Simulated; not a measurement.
# Ca2SnGe2: one candidate structure, part 2 of 3

Where does Ca2SnGe2 go from the start given, CaSi2Ni2 type (I4/mmm, No. 139)?

DFT PBE, scalar-relativistic, plane waves, PAW. Earlier steps stand in the parts before.

## (3) Rough relaxation on the coarse mesh

A COD entry behind a cell of this session may itself be a prediction, so a difference from it is no test against experiment.

Contents of input.yaml:

```yaml
crystal:
  lattice:
    - [-2.3285699925, 2.3285699925, 5.648840975]
    - [2.3285699925, -2.3285699925, 5.648840975]
    - [2.3285699925, 2.3285699925, -5.648840975]
  atoms:
    - { symbol: Ca, position: [0.3711, 0.3711, 0.0] }
    - { symbol: Ca, position: [0.6289, 0.6289, 0.0] }
    - { symbol: Sn, position: [0.0, 0.0, 0.0] }
    - { symbol: Ge, position: [0.25, 0.75, 0.5] }
    - { symbol: Ge, position: [0.75, 0.25, 0.5] }
basis:
  ecutwfc: 420
kpoints:
  mp_grid: { grid: [6, 6, 6] }
hamiltonian:
  xc: pbe
scf:
  occupations: { method: gaussian, width: 0.1 }
  lower_state_search: "off"
output:
  forces: true
  stress: true
  eigenvalues: true
relax:
  adjacent_minimum: "off"
  f_tol: 0.04
  max_steps: 70
  cell: { stress_tol: 0.4 }
```

Run with:

```
> dft run input.yaml --threads 1 --pin off --max-ram 2560MiB --backend cpu --events-out ev --progress --plain --runs-dir out
```

The program printed:

```text
Warning: RAYON_NUM_THREADS=1 ignored (pool sized by the plan → 1); use --threads N
Engine: dft, x86_64-unknown-linux-gnu
Pseudopotentials: kind: paw
Pseudopotential: Ca, paw, valence charge 10, recommended cutoff 420 eV (normal), Ca.paw
Pseudopotential: Sn, paw, valence charge 14, recommended cutoff 420 eV (normal), Sn.paw
Pseudopotential: Ge, paw, valence charge 14, recommended cutoff 420 eV (normal), Ge.paw
Functional definition: PBE
  parameter kappa = 0.804
  parameter beta = 0.06672455060314922
  exchange = pbe_x(kappa = kappa, mu = beta*pi^2/3)
  correlation = pbe_c(beta = beta)
Crystal: 5 atoms, lattice volume = 122.517 Å³
Basis set: ecut = 420 eV, 2363 PW (Γ), exchange–correlation on 90×90×90 points (8 copies of the dense FFT grid, shifted against one another)
Bands: 38, of which v1, the nominal top of the filled ones, is band 31 counted from 1 (30 counted from 0)
Symmetry: 16 space group operations
Space group: I4/mmm (ITA 139), of the structure as read, at distance tolerance 5.0e-5 Å
k-points: 30 of 216
Non-local potential: Ca, projectors of the file, l = 0: 3, l = 1: 2, l = 2: 2
Non-local potential: Sn, projectors of the file, l = 0: 2, l = 1: 2, l = 2: 2, l = 3: 2
Non-local potential: Ge, projectors of the file, l = 0: 2, l = 1: 2, l = 2: 3, l = 3: 1
PAW form: soft (Blöchl's): semilocal exchange-correlation on the pseudo side does not see the compensation charge
PAW one-centre angular grid: Ca, 110 points (default); XC on 64 Gauss nodes
PAW one-centre angular grid: Sn, 590 points (default); XC on 64 Gauss nodes
PAW one-centre angular grid: Ge, 590 points (default); XC on 64 Gauss nodes
Initial density: superposition of atomic densities (neutral atoms: chi_scale 0, normalization atom), corrected by the library's trained network
Initial wavefunctions: pseudopotential atomic-orbital guess
Functional: x = pbe(κ = 0.804, μ = 0.2195149727645171), c = pbe(β = 0.06672455060314922)
SCF iter   1: F=—  HF=-18246.852936 eV  |F-HF|=—  |Δ(HF+E_count)|=         —  Δρ=1.45e-3  dr2=3.90e-3  ethr=1.77e-3  ⟨swp⟩=9.4  Hψ=5368  notcnv=0
preconditioner: auto → Kerker (q_TF=auto, 2.436 Å⁻¹)  [metal: Δε(μ)=0.071 eV  Ē_g=19.590 eV  σ=0.100 eV  W_gap=0.35  n_scr=32 (ndim 8)  ℏωp=25.5 eV  f_vac=0.000  D(μ)=2.83/eV (n_scr^D=14)]
SCF iter   2: F=—  HF=-18246.854102 eV  |F-HF|=—  |Δ(HF+E_count)|=   1.17e-3  Δρ=9.63e-4  dr2=1.68e-3  ethr=6.28e-6  ⟨swp⟩=2.5  Hψ=2115  notcnv=0  defer=1
SCF iter   3: F=—  HF=-18246.854459 eV  |F-HF|=—  |Δ(HF+E_count)|=   3.57e-4  Δρ=2.39e-4  dr2=2.06e-4  ethr=2.71e-6  ⟨swp⟩=2.0  Hψ=1321  notcnv=0  defer=1
SCF iter   4: F=—  HF=-18246.854448 eV  |F-HF|=—  |Δ(HF+E_count)|=   1.17e-5  Δρ=1.36e-4  dr2=5.53e-5  ethr=3.33e-7  ⟨swp⟩=2.6  Hψ=1967  notcnv=0  defer=1
SCF iter   5: F=—  HF=-18246.854425 eV  |F-HF|=—  |Δ(HF+E_count)|=   2.26e-5  Δρ=8.14e-5  dr2=1.83e-5  ethr=8.92e-8  ⟨swp⟩=2.0  Hψ=1952  notcnv=0  defer=1
SCF iter   6: F=—  HF=-18246.854417 eV  |F-HF|=—  |Δ(HF+E_count)|=   7.85e-6  Δρ=2.48e-5  dr2=2.14e-6  ethr=2.95e-8  ⟨swp⟩=2.0  Hψ=1958  notcnv=0  defer=1
SCF iter   7: F=-18246.854417 eV  HF=-18246.854417 eV  |F-HF|=2.39e-9  |Δ(HF+E_count)|=   4.68e-7  Δρ=6.46e-6  dr2=5.59e-8  ethr=1.61e-10  ⟨swp⟩=8.2  Hψ=5095  notcnv=0
SCF 1 converged in 7 iterations: F = -18246.854417 eV  dr2 = 5.59e-8
relax step   1: F+E_penalty+E_count = -18246.85441676 eV  Δ(F+E_penalty+E_count) = +0.000e0 eV  max|allowed force component| = 7.521e-1 eV/Å  Δτ_max = 0.0000 Å  P = +6.685 GPa  Ω = 122.517 Å³  (7 SCF iters, dr2 threshold 1.00e-7 eV, accepted)
Crystal: 5 atoms, lattice volume = 138.037 Å³
Basis set: ecut = 420 eV, 2687 PW (Γ), exchange–correlation on 90×90×90 points (8 copies of the dense FFT grid, shifted against one another)
Initial density: handed on by an earlier stage of this run
Initial wavefunctions: those handed on with the density
iter 1 solved again at ethr=1.49e-3 eV; its pass at ethr=3.10e-3 eV (dr2=9.26e-1 eV) is discarded
SCF iter   1: F=—  HF=-18247.367294 eV  |F-HF|=—  |Δ(HF+E_count)|=         —  Δρ=1.10e-2  dr2=9.34e-1  ethr=1.49e-3  ⟨swp⟩=1.0  Hψ=6285  notcnv=0
preconditioner: auto → Kerker (q_TF=auto, 2.388 Å⁻¹)  [metal: Δε(μ)=0.013 eV  Ē_g=5.575 eV  σ=0.100 eV  W_gap=0.07  n_scr=32 (ndim 8)  ℏωp=12.6 eV  f_vac=0.000  D(μ)=4.28/eV (n_scr^D=32)]
SCF iter   2: F=—  HF=-18247.246447 eV  |F-HF|=—  |Δ(HF+E_count)|=   1.21e-1  Δρ=5.55e-3  dr2=2.31e-1  ethr=1.49e-3  ⟨swp⟩=2.1  Hψ=1334  notcnv=0
SCF iter   3: F=—  HF=-18247.203691 eV  |F-HF|=—  |Δ(HF+E_count)|=   4.28e-2  Δρ=1.46e-3  dr2=7.15e-3  ethr=3.73e-4  ⟨swp⟩=2.1  Hψ=1510  notcnv=0  defer=43
SCF iter   4: F=—  HF=-18247.202989 eV  |F-HF|=—  |Δ(HF+E_count)|=   7.02e-4  Δρ=7.69e-4  dr2=9.68e-4  ethr=1.15e-5  ⟨swp⟩=2.0  Hψ=2008  notcnv=0  defer=43
SCF iter   5: F=—  HF=-18247.202390 eV  |F-HF|=—  |Δ(HF+E_count)|=   6.00e-4  Δρ=2.61e-4  dr2=1.98e-4  ethr=1.56e-6  ⟨swp⟩=2.0  Hψ=1951  notcnv=0  defer=43
SCF iter   6: F=—  HF=-18247.202373 eV  |F-HF|=—  |Δ(HF+E_count)|=   1.74e-5  Δρ=1.10e-4  dr2=4.38e-5  ethr=3.19e-7  ⟨swp⟩=2.9  Hψ=1957  notcnv=0  defer=43
SCF iter   7: F=—  HF=-18247.202370 eV  |F-HF|=—  |Δ(HF+E_count)|=   2.59e-6  Δρ=2.95e-5  dr2=1.92e-6  ethr=7.07e-8  ⟨swp⟩=2.0  Hψ=1279  notcnv=0  defer=43
SCF iter   8: F=-18247.202370 eV  HF=-18247.202370 eV  |F-HF|=4.40e-8  |Δ(HF+E_count)|=   6.69e-8  Δρ=9.61e-6  dr2=1.87e-7  ethr=8.06e-10  ⟨swp⟩=10.5  Hψ=5366  notcnv=0
SCF 2 converged in 8 iterations: F = -18247.202370 eV  dr2 = 1.87e-7
relax step   2: F+E_penalty+E_count = -18247.20236995 eV  Δ(F+E_penalty+E_count) = -3.480e-1 eV  max|allowed force component| = 4.546e-1 eV/Å  Δτ_max = 0.0780 Å  P = +0.409 GPa  Ω = 138.037 Å³  energy of the carried Pulay correction = -1.531e-3 eV  (8 SCF iters, dr2 threshold 5.00e-7 eV, accepted)
Crystal: 5 atoms, lattice volume = 142.675 Å³
Basis set: ecut = 420 eV, 2753 PW (Γ), exchange–correlation on 90×90×90 points (8 copies of the dense FFT grid, shifted against one another)
iter 1 solved again at ethr=6.30e-5 eV; its pass at ethr=3.10e-3 eV (dr2=3.91e-2 eV) is discarded
SCF iter   1: F=—  HF=-18247.329776 eV  |F-HF|=—  |Δ(HF+E_count)|=         —  Δρ=3.76e-3  dr2=3.87e-2  ethr=6.30e-5  ⟨swp⟩=1.1  Hψ=6811  notcnv=0
preconditioner: auto → Kerker (q_TF=auto, 2.374 Å⁻¹)  [metal: Δε(μ)=0.026 eV  Ē_g=5.565 eV  σ=0.100 eV  W_gap=0.15  n_scr=32 (ndim 8)  ℏωp=12.4 eV  f_vac=0.000  D(μ)=4.56/eV (n_scr^D=32)]
SCF iter   2: F=—  HF=-18247.323521 eV  |F-HF|=—  |Δ(HF+E_count)|=   6.25e-3  Δρ=2.18e-3  dr2=1.31e-2  ethr=6.25e-5  ⟨swp⟩=1.6  Hψ=1202  notcnv=0
SCF iter   3: F=—  HF=-18247.320971 eV  |F-HF|=—  |Δ(HF+E_count)|=   2.55e-3  Δρ=5.10e-4  dr2=7.00e-4  ethr=2.12e-5  ⟨swp⟩=2.1  Hψ=1638  notcnv=0
SCF iter   4: F=—  HF=-18247.320900 eV  |F-HF|=—  |Δ(HF+E_count)|=   7.13e-5  Δρ=2.64e-4  dr2=1.16e-4  ethr=1.13e-6  ⟨swp⟩=2.0  Hψ=2018  notcnv=0
SCF iter   5: F=—  HF=-18247.320789 eV  |F-HF|=—  |Δ(HF+E_count)|=   1.10e-4  Δρ=1.10e-4  dr2=1.96e-5  ethr=1.88e-7  ⟨swp⟩=2.0  Hψ=2007  notcnv=0
SCF iter   6: F=—  HF=-18247.320797 eV  |F-HF|=—  |Δ(HF+E_count)|=   7.57e-6  Δρ=3.21e-5  dr2=1.94e-6  ethr=3.16e-8  ⟨swp⟩=2.0  Hψ=2010  notcnv=0
SCF iter   7: F=-18247.320797 eV  HF=-18247.320797 eV  |F-HF|=2.71e-8  |Δ(HF+E_count)|=   1.45e-7  Δρ=7.62e-6  dr2=1.02e-7  ethr=8.06e-10  ⟨swp⟩=7.1  Hψ=4896  notcnv=0
SCF 3 converged in 7 iterations: F = -18247.320797 eV  dr2 = 1.02e-7
relax step   3: F+E_penalty+E_count = -18247.32079693 eV  Δ(F+E_penalty+E_count) = -1.184e-1 eV  max|allowed force component| = 7.084e-2 eV/Å  Δτ_max = 0.0404 Å  P = +0.011 GPa  Ω = 142.675 Å³  energy of the carried Pulay correction = -1.954e-3 eV  (7 SCF iters, dr2 threshold 5.00e-7 eV, accepted)
[... from here on, the SCF cycles and remarks between the steps are left out ...]
relax step   4: F+E_penalty+E_count = -18247.44862563 eV  Δ(F+E_penalty+E_count) = -1.278e-1 eV  max|allowed force component| = 3.613e-1 eV/Å  Δτ_max = 0.0220 Å  P = -0.447 GPa  Ω = 144.002 Å³  energy of the carried Pulay correction = -2.072e-3 eV  (8 SCF iters, dr2 threshold 5.00e-7 eV, accepted)
relax step   5: F+E_penalty+E_count = -18247.66573762 eV  Δ(F+E_penalty+E_count) = -2.171e-1 eV  max|allowed force component| = 3.531e-1 eV/Å  Δτ_max = 0.0475 Å  P = -1.073 GPa  Ω = 143.485 Å³  energy of the carried Pulay correction = -2.026e-3 eV  (8 SCF iters, dr2 threshold 5.00e-7 eV, accepted)
relax step   6: F+E_penalty+E_count = -18247.88599461 eV  Δ(F+E_penalty+E_count) = -2.203e-1 eV  max|allowed force component| = 3.251e-1 eV/Å  Δτ_max = 0.0455 Å  P = -1.451 GPa  Ω = 141.260 Å³  energy of the carried Pulay correction = -1.826e-3 eV  (8 SCF iters, dr2 threshold 5.00e-7 eV, accepted)
relax step   7: F+E_penalty+E_count = -18248.24464590 eV  Δ(F+E_penalty+E_count) = -3.587e-1 eV  max|allowed force component| = 1.814e-1 eV/Å  Δτ_max = 0.0969 Å  P = -0.823 GPa  Ω = 131.829 Å³  energy of the carried Pulay correction = -9.409e-4 eV  (10 SCF iters, dr2 threshold 5.00e-7 eV, accepted)
relax step   8: F+E_penalty+E_count = -18248.33701054 eV  Δ(F+E_penalty+E_count) = -9.236e-2 eV  max|allowed force component| = 5.101e-1 eV/Å  Δτ_max = 0.0918 Å  P = +0.082 GPa  Ω = 122.625 Å³  energy of the carried Pulay correction = -1.127e-5 eV  (11 SCF iters, dr2 threshold 5.00e-7 eV, accepted)
relax step   9: F+E_penalty+E_count = -18248.36800239 eV  Δ(F+E_penalty+E_count) = -3.099e-2 eV  max|allowed force component| = 3.494e-2 eV/Å  Δτ_max = 0.0585 Å  P = -0.738 GPa  Ω = 125.705 Å³  energy of the carried Pulay correction = -3.301e-4 eV  (9 SCF iters, dr2 threshold 5.00e-7 eV, accepted)
relax step  10: F+E_penalty+E_count = -18248.36063970 eV  Δ(F+E_penalty+E_count) = +7.363e-3 eV  max|allowed force component| = 1.025e-1 eV/Å  Δτ_max = 0.0025 Å  P = +1.310 GPa  Ω = 122.186 Å³  energy of the carried Pulay correction = +3.476e-5 eV  (7 SCF iters, dr2 threshold 5.00e-7 eV, rejected (line search))
relax step  11: F+E_penalty+E_count = -18248.37228570 eV  Δ(F+E_penalty+E_count) = -4.283e-3 eV  max|allowed force component| = 2.061e-2 eV/Å  Δτ_max = 0.0091 Å  P = -0.001 GPa  Ω = 123.990 Å³  energy of the carried Pulay correction = -1.536e-4 eV  (8 SCF iters, accepted)
relax step  12: F+E_penalty+E_count = -18248.72286408 eV  Δ(F+E_penalty+E_count) = -3.506e-1 eV  max|allowed force component| = 4.181e-3 eV/Å  Δτ_max = 0.0000 Å  P = +3.113 GPa  Ω = 123.990 Å³  stress off target by 8.81e0 GPa  SCF on the basis re-selected at this cell (its energy is not comparable with the rows above)  (9 SCF iters)
relax step  13: F+E_penalty+E_count = -18248.84091669 eV  Δ(F+E_penalty+E_count) = -1.181e-1 eV  max|allowed force component| = 1.475e-2 eV/Å  Δτ_max = 0.0046 Å  P = +2.469 GPa  Ω = 125.504 Å³  energy of the carried Pulay correction = -1.685e-4 eV  (6 SCF iters, dr2 threshold 5.00e-7 eV, accepted)
relax step  14: F+E_penalty+E_count = -18249.00141350 eV  Δ(F+E_penalty+E_count) = -1.605e-1 eV  max|allowed force component| = 4.325e-2 eV/Å  Δτ_max = 0.0065 Å  P = +1.848 GPa  Ω = 126.922 Å³  energy of the carried Pulay correction = -3.413e-4 eV  (7 SCF iters, dr2 threshold 5.00e-7 eV, accepted)
relax step  15: F+E_penalty+E_count = -18249.21168547 eV  Δ(F+E_penalty+E_count) = -2.103e-1 eV  max|allowed force component| = 1.120e-1 eV/Å  Δτ_max = 0.0127 Å  P = +1.531 GPa  Ω = 127.690 Å³  energy of the carried Pulay correction = -4.341e-4 eV  (8 SCF iters, dr2 threshold 5.00e-7 eV, accepted)
relax step  16: F+E_penalty+E_count = -18249.43414836 eV  Δ(F+E_penalty+E_count) = -2.225e-1 eV  max|allowed force component| = 1.832e-1 eV/Å  Δτ_max = 0.0176 Å  P = +1.513 GPa  Ω = 127.522 Å³  energy of the carried Pulay correction = -3.940e-4 eV  (7 SCF iters, dr2 threshold 5.00e-7 eV, accepted)
relax step  17: F+E_penalty+E_count = -18249.63171078 eV  Δ(F+E_penalty+E_count) = -1.976e-1 eV  max|allowed force component| = 6.945e-2 eV/Å  Δτ_max = 0.0244 Å  P = +1.588 GPa  Ω = 127.013 Å³  energy of the carried Pulay correction = -3.066e-4 eV  (7 SCF iters, dr2 threshold 5.00e-7 eV, accepted)
relax step  18: F+E_penalty+E_count = -18249.74898615 eV  Δ(F+E_penalty+E_count) = -1.173e-1 eV  max|allowed force component| = 5.765e-2 eV/Å  Δτ_max = 0.0202 Å  P = +1.033 GPa  Ω = 127.928 Å³  energy of the carried Pulay correction = -4.212e-4 eV  (7 SCF iters, dr2 threshold 5.00e-7 eV, accepted)
relax step  19: F+E_penalty+E_count = -18249.77627550 eV  Δ(F+E_penalty+E_count) = -2.729e-2 eV  max|allowed force component| = 1.123e-2 eV/Å  Δτ_max = 0.0284 Å  P = -0.043 GPa  Ω = 130.372 Å³  energy of the carried Pulay correction = -8.037e-4 eV  (10 SCF iters, dr2 threshold 5.00e-7 eV, accepted)
relax step  20: F+E_penalty+E_count = -18249.83000763 eV  Δ(F+E_penalty+E_count) = -5.373e-2 eV  max|allowed force component| = 1.138e-2 eV/Å  Δτ_max = 0.0000 Å  P = +0.577 GPa  Ω = 130.372 Å³  stress off target by 1.53e0 GPa  SCF on the basis re-selected at this cell (its energy is not comparable with the rows above)  (9 SCF iters)
relax step  21: F+E_penalty+E_count = -18249.83865547 eV  Δ(F+E_penalty+E_count) = -8.648e-3 eV  max|allowed force component| = 2.180e-2 eV/Å  Δτ_max = 0.0032 Å  P = +0.157 GPa  Ω = 131.572 Å³  energy of the carried Pulay correction = -1.336e-4 eV  (6 SCF iters, dr2 threshold 5.00e-7 eV, accepted)
iter 1 solved again at ethr=4.26e-7 eV; its pass at ethr=3.10e-3 eV (dr2=2.64e-4 eV) is discarded
SCF iter   1: F=—  HF=-18249.837062 eV  |F-HF|=—  |Δ(HF+E_count)|=         —  Δρ=3.52e-4  dr2=3.83e-6  ethr=4.26e-7  ⟨swp⟩=3.1  Hψ=8062  notcnv=0
preconditioner: auto → Kerker (q_TF=auto, 2.407 Å⁻¹)  [metal: Δε(μ)=0.027 eV  Ē_g=19.876 eV  σ=0.100 eV  W_gap=0.15  n_scr=34 (ndim 8)  ℏωp=24.7 eV  f_vac=0.000  D(μ)=6.87/eV (n_scr^D=60)]
SCF iter   2: F=—  HF=-18249.838326 eV  |F-HF|=—  |Δ(HF+E_count)|=   1.26e-3  Δρ=1.78e-4  dr2=1.02e-6  ethr=6.17e-9  ⟨swp⟩=2.0  Hψ=1441  notcnv=0
SCF iter   3: F=—  HF=-18249.838791 eV  |F-HF|=—  |Δ(HF+E_count)|=   4.64e-4  Δρ=6.19e-6  dr2=2.80e-8  ethr=1.65e-9  ⟨swp⟩=2.0  Hψ=1292  notcnv=0
SCF iter   4: F=—  HF=-18249.838791 eV  |F-HF|=—  |Δ(HF+E_count)|=   4.11e-7  Δρ=2.00e-6  dr2=9.03e-9  ethr=5.16e-12  ⟨swp⟩=7.5  Hψ=5023  notcnv=0
SCF iter   5: F=—  HF=-18249.838791 eV  |F-HF|=—  |Δ(HF+E_count)|=   1.46e-9  Δρ=1.22e-6  dr2=3.83e-9  ethr=5.16e-12  ⟨swp⟩=4.0  Hψ=3448  notcnv=0
SCF iter   6: F=-18249.838791 eV  HF=-18249.838791 eV  |F-HF|=1.09e-10  |Δ(HF+E_count)|=   4.66e-9  Δρ=4.56e-7  dr2=5.67e-10  ethr=5.16e-12  ⟨swp⟩=4.0  Hψ=3304  notcnv=0
SCF 22 converged in 6 iterations: F = -18249.838791 eV  dr2 = 5.67e-10
relax step  22: F+E_penalty+E_count = -18249.83879108 eV  Δ(F+E_penalty+E_count) = -1.356e-4 eV  max|allowed force component| = 2.189e-2 eV/Å  Δτ_max = 0.0000 Å  P = +0.156 GPa  Ω = 131.572 Å³  stress off target by 3.37e-1 GPa  SCF on the basis re-selected at this cell (its energy is not comparable with the rows above)  (6 SCF iters)
basis re-selected at this cell: Δ(F+E_penalty+E_count) = -1.356e-4 eV, ΔP = -0.001 GPa vs the last step (what re-selecting the basis moved, of the pressure what is left beyond the Pulay correction that the steps carried, after the strain that the cell walked since its last selection, with what the two solves' SCF thresholds leave and, on support functions, any second-order correction that the steps lacked; it is no measure of the basis error at this ecutwfc). This SCF's stress stands 3.37e-1 GPa from its target on what of the cell is left free (relax.cell.stress_tol is 4.00e-1 GPa) and its largest allowed force component is 2.19e-2 eV/Å (relax.f_tol is 4.00e-2 eV/Å): within both
SCF converged after 6 iterations
Free energy (F): -18249.838791 eV
Harris-Foulkes:  -18249.838791 eV  (|F-HF|=1.09e-10)
Internal energy: -18249.804442 eV  (E = F + TS)
E sigma→0 (E₀):  -18249.821617 eV
Entropy (-TS):   -0.034349 eV (-6.870 meV/atom)
Fermi energy:    8.344672 eV
--- Per-component energies (eV) ---
  E_band       = -666.255996
  E_kinetic    = 965.163995
  E_local      = -8013.522786  (includes V_loc(G=0)·N_el)
  E_nonlocal   = 928.836932
  E_hartree    = 3563.447738
  E_xc         = -808.212844
  E_vxc        = -567.740217  (∫ρ·V_xc dr)
  E_paw        = -9890.327279  (= ΣΔE_a)
  E_vpaw       = -1105.888995  (= ΣTr[D̂ρ^β])
  E_aug_tail   = 0.000593  (compensation charges beyond the density's cutoff)
  E_ewald      = -4995.190789
  E_smearing   = -0.034349  (= −TS)
  E_closure    = -0.000000  (closes the sum)
  Σ components = -18249.838791   (vs F -18249.838791, Δ=0.00e0)
--- Forces (eV/Å), atoms counted from 1 ---
  atom   1  Ca    -0.00000000     0.00000000    -0.02189025
  atom   2  Ca     0.00000000    -0.00000000     0.02189025
  atom   3  Sn    -0.00000000     0.00000000     0.00000000
  atom   4  Ge     0.00000000     0.00000000     0.00000000
  atom   5  Ge     0.00000000     0.00000000     0.00000000
  max |Σ_I F_I| component: 3.47e-18 eV/Å
--- Stress (GPa, compression-positive) ---
        0.065651      -0.000000       0.000000
       -0.000000       0.065651      -0.000000
        0.000000      -0.000000       0.336592
  P = ⅓ Tr σ = 0.1560 GPa (1.560 kbar)
--- Band table (eV; the first three rows and the last of 30) ---
  k-point 0: bands = ["-32.7837", "-32.7827", "-15.9472", "-15.8511", "-15.7800", "-15.7481", "-15.7481", "-15.6658", "-15.6658", "-15.6655", "-15.6369", "-15.5761", "-13.8236", "-13.7927", "-13.7676", "-13.7676", "-13.7636", "-13.7636", "-12.6687", "-12.6354", "-12.5251", "-12.5251", "-12.4954", "-2.9206", "0.3378", "4.1715", "5.7156", "6.9317", "7.0090", "7.0090", "8.6908", "9.3645", "10.1285", "10.1285", "10.6506", "11.1797", "12.2551", "12.7781"]
  k-point 1: bands = ["-32.7797", "-32.7787", "-15.9088", "-15.8239", "-15.7555", "-15.7521", "-15.7257", "-15.6906", "-15.6844", "-15.6681", "-15.6637", "-15.6110", "-13.8129", "-13.7941", "-13.7941", "-13.7926", "-13.7903", "-13.7867", "-12.6487", "-12.6409", "-12.5306", "-12.5279", "-12.4875", "-2.3569", "0.8128", "3.4237", "4.7967", "5.8135", "7.2601", "8.3524", "8.7061", "9.2555", "9.3255", "9.9897", "11.3362", "11.5679", "11.8245", "11.8394"]
  k-point 2: bands = ["-32.7716", "-32.7708", "-15.8603", "-15.7842", "-15.7687", "-15.7600", "-15.7396", "-15.7219", "-15.6803", "-15.6789", "-15.6595", "-15.6268", "-13.8471", "-13.8468", "-13.8455", "-13.8429", "-13.7959", "-13.7725", "-12.6518", "-12.6086", "-12.5357", "-12.5333", "-12.4729", "-0.6955", "1.7462", "2.0404", "4.3634", "6.3960", "6.8527", "6.9272", "7.0618", "7.8850", "8.3217", "10.4394", "10.9015", "11.0415", "11.0512", "12.2490"]
  k-point 29: bands = ["-32.7837", "-32.7828", "-15.9472", "-15.8511", "-15.7799", "-15.7481", "-15.7481", "-15.6658", "-15.6658", "-15.6655", "-15.6369", "-15.5761", "-13.8159", "-13.8005", "-13.7662", "-13.7662", "-13.7650", "-13.7650", "-12.6687", "-12.6354", "-12.5251", "-12.5251", "-12.4954", "-2.9131", "0.2823", "4.7991", "5.6973", "5.7138", "7.0043", "7.0043", "9.5059", "9.5513", "10.2260", "10.2260", "10.3531", "11.4287", "12.0395", "12.0395"]
--- Relaxed structure (19 steps of the walk, 18 accepted, 3 SCFs on fresh bases) ---
  F+E_penalty+E_count = -18249.83879108 eV   max|allowed force component| = 2.189e-2 eV/Å   (the final SCF, on the basis selected at the relaxed cell)
  cell:  # Å, volume = 131.5721 Å³
    - [-1.8793634787544398, 1.8793634787544398, 9.312840137285825]
    - [1.8793634787544398, -1.8793634787544398, 9.312840137285825]
    - [1.8793634787544398, 1.8793634787544398, -9.312840137285825]
  atoms:
    - { symbol: Ca, position: [0.3865309450045743, 0.3865309450045743, 8.031311746278602e-34] }
    - { symbol: Ca, position: [0.6134690549954256, 0.6134690549954256, 1.0432228271214135e-33] }
    - { symbol: Sn, position: [6.525741125949669e-19, 6.525741125949673e-19, 2.4176140393211877e-34] }
    - { symbol: Ge, position: [0.25, 0.7499999999999999, 0.49999999999999994] }
    - { symbol: Ge, position: [0.7499999999999999, 0.25, 0.49999999999999994] }
```

Wall time 2.5 min (1 thread of Intel Xeon Platinum 8488C (Sapphire Rapids), shared host); peak memory 0.78 GiB.

The steps of the relaxation:

| step | E - E(step 1) (eV/cell) | largest force component (eV/Å) | pressure (GPa) | volume (Å³) |
| --- | --- | --- | --- | --- |
| 1 | 0.0000 | 0.7521 | 6.68 | 122.52 |
| 2 | -0.3480 | 0.4546 | 0.41 | 138.04 |
| 3 | -0.4664 | 0.0708 | 0.01 | 142.67 |
| 4 | -0.5942 | 0.3613 | -0.45 | 144.00 |
| 5 | -0.8113 | 0.3531 | -1.07 | 143.48 |
| 6 | -1.0316 | 0.3251 | -1.45 | 141.26 |
| 7 | -1.3902 | 0.1814 | -0.82 | 131.83 |
| 8 | -1.4826 | 0.5101 | 0.08 | 122.62 |
| 9 | -1.5136 | 0.0349 | -0.74 | 125.71 |
| 10 | -1.5062 | 0.1025 | 1.31 | 122.19 |
| 11 | -1.5179 | 0.0206 | 0.00 | 123.99 |
| 12 | -1.8684 | 0.0042 | 3.11 | 123.99 |
| 13 | -1.9865 | 0.0147 | 2.47 | 125.50 |
| 14 | -2.1470 | 0.0432 | 1.85 | 126.92 |
| 15 | -2.3573 | 0.1120 | 1.53 | 127.69 |
| 16 | -2.5797 | 0.1832 | 1.51 | 127.52 |
| 17 | -2.7773 | 0.0694 | 1.59 | 127.01 |
| 18 | -2.8946 | 0.0576 | 1.03 | 127.93 |
| 19 | -2.9219 | 0.0112 | -0.04 | 130.37 |
| 20 | -2.9756 | 0.0114 | 0.58 | 130.37 |
| 21 | -2.9842 | 0.0218 | 0.16 | 131.57 |
| 22 | -2.9844 | 0.0219 | 0.16 | 131.57 |

Step 1 is the start. Steps 12, 20, 22 each repeat the geometry before them on a plane-wave basis chosen anew, so the energy can jump there without any move. Step 10 was tried and not accepted.

Lengths and angles in the start's conventional setting:

|  | before | after | change |
| --- | --- | --- | --- |
| a (Å) | 4.657 | 3.759 | -19.3 % |
| b (Å) | 4.657 | 3.759 | -19.3 % |
| c (Å) | 11.298 | 18.626 | +64.9 % |
| volume (Å³/atom) | 24.50 | 26.31 | +7.4 % |
| shortest distance (Å) | 2.701 | 2.658 | -1.6 % |
| space group (0.01 Å) | I4/mmm | I4/mmm | same |

The run keeps the 16 symmetry operations of the start, so it could not have lowered the symmetry.

(Continued in part 3 of 3.)
